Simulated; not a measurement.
# LiAl2Si2B2: a trial structure relaxed, part 4 of 4

Aim: relax a trial structure of LiAl2Si2B2 and see where it ends.

DFT PBE+D3(BJ), scalar-relativistic, plane waves, PAW. The steps go on from the part before.

## 5. The same system, input altered

File input.yaml:

```yaml
crystal:
  lattice:
    - [3.3503811729, 0.0, 0.0]
    - [-1.6751905865, 2.9015152081, 0.0]
    - [0.0, 0.0, 8.959374156]
  atoms:
    - { symbol: Li, position: [0.0, 0.0, 0.2157280073] }
    - { symbol: Al, position: [0.6666666667, 0.3333333333, 0.0454229465] }
    - { symbol: Al, position: [0.0, 0.0, 0.6093671094] }
    - { symbol: Si, position: [0.3333333333, 0.6666666667, 0.8259759362] }
    - { symbol: Si, position: [0.3333333333, 0.6666666667, 0.3807907675] }
    - { symbol: B, position: [0.6666666667, 0.3333333333, 0.3062357155] }
    - { symbol: B, position: [0.0, 0.0, 0.9253034477] }
basis:
  ecutwfc: 420
kpoints:
  mp_grid: { grid: [12, 12, 4] }
hamiltonian:
  xc: scan0x
  dispersion: d3bj
scf:
  occupations: { method: gaussian, width: 0.1 }
  max_iter: 80
output:
  forces: true
  eigenvalues: true
  stress: true
```

Started as:

```
dft run input.yaml --threads 1 --pin off --max-ram 2560MiB --backend cpu --events-out ev --progress --plain --runs-dir out
```

Log:

```text
Error: YAML parse error: error: line 19 column 7: hamiltonian.xc: unknown variant `scan0x`, expected one of `lda`, `lda-pw`, `pw92`, `pbe`, `pbesol`, `rpbe`, `revpbe`, `blyp`, `pbe0`, `revpbe0`, `b3lyp`, `b3lyp5`, `hse06`, `wpbeh`, `hiss`, `lc_wpbe`, `cam_b3lyp`, `hf`, `r2scan`, `r2scanh`, `r2scan0`, `r2scan50`
  --> <input>:19:7
   |
17 |   mp_grid: { grid: [12, 12, 4] }
18 | hamiltonian:
19 |   xc: scan0x
   |       ^ hamiltonian.xc: unknown variant `scan0x`, expected one of `lda`, `lda-pw`, `pw92`, `pbe`, `pbesol`, `rpbe`, `revpbe`, `blyp`, `pbe0`, `revpbe0`, `b3lyp`, `b3lyp5`, `hse06`, `wpbeh`, `hiss`, `lc_wpbe`, `cam_b3lyp`, `hf`, `r2scan`, `r2scanh`, `r2scan0`, `r2scan50`
20 |   dispersion: d3bj
21 | scf:
   |
```

Wall time 0.02 s (1 thread of Arm Neoverse V1, shared host); peak memory 0.022 GiB.

## 6. Reading the log

The program refused the input before any cycle. The line that matters: «line 19 column 7: hamiltonian.xc: unknown variant `scan0x`, expected one of `lda`, `lda-pw`, `pw92`, `pbe`, `pbesol`, `rpbe`, `revpbe`, `blyp`, ...»

Look at the input: hamiltonian.xc is scan0x. No functional of that name is defined in this program.

Remedy: set hamiltonian.xc to pbe. Any name on the list would pass the check; a listed functional of a like name need not be the same functional.

## 7. Results

The summary covers parts 1 to 4. Changes of volume or cell count from the first structure of part 1.

| quantity | value |
| --- | --- |
| symmetry at the end (tolerance 0.05 Å) | space group P3m1 (No. 156) |
| conventional cell | a = 3.350 Å, b = 3.350 Å, c = 8.959 Å, α = 90.00°, β = 90.00°, γ = 120.00° |
| volume | 12.44 Å³/atom |
| energy over the elements | +0.13 eV/atom |
| gap on the mesh | none (metal) |

The space group P3m1 (No. 156) is kept, and the volume per atom shrinks by 66.9 % from the first guess. The formation energy is positive, so the separate elements lie lower. No finished test with a distortion of lower symmetry is shown, so the end may be a saddle point. Near these geometries the D3 coefficients change with coordination, as the log warns; steps in energy, slope or pressure can stem from that.
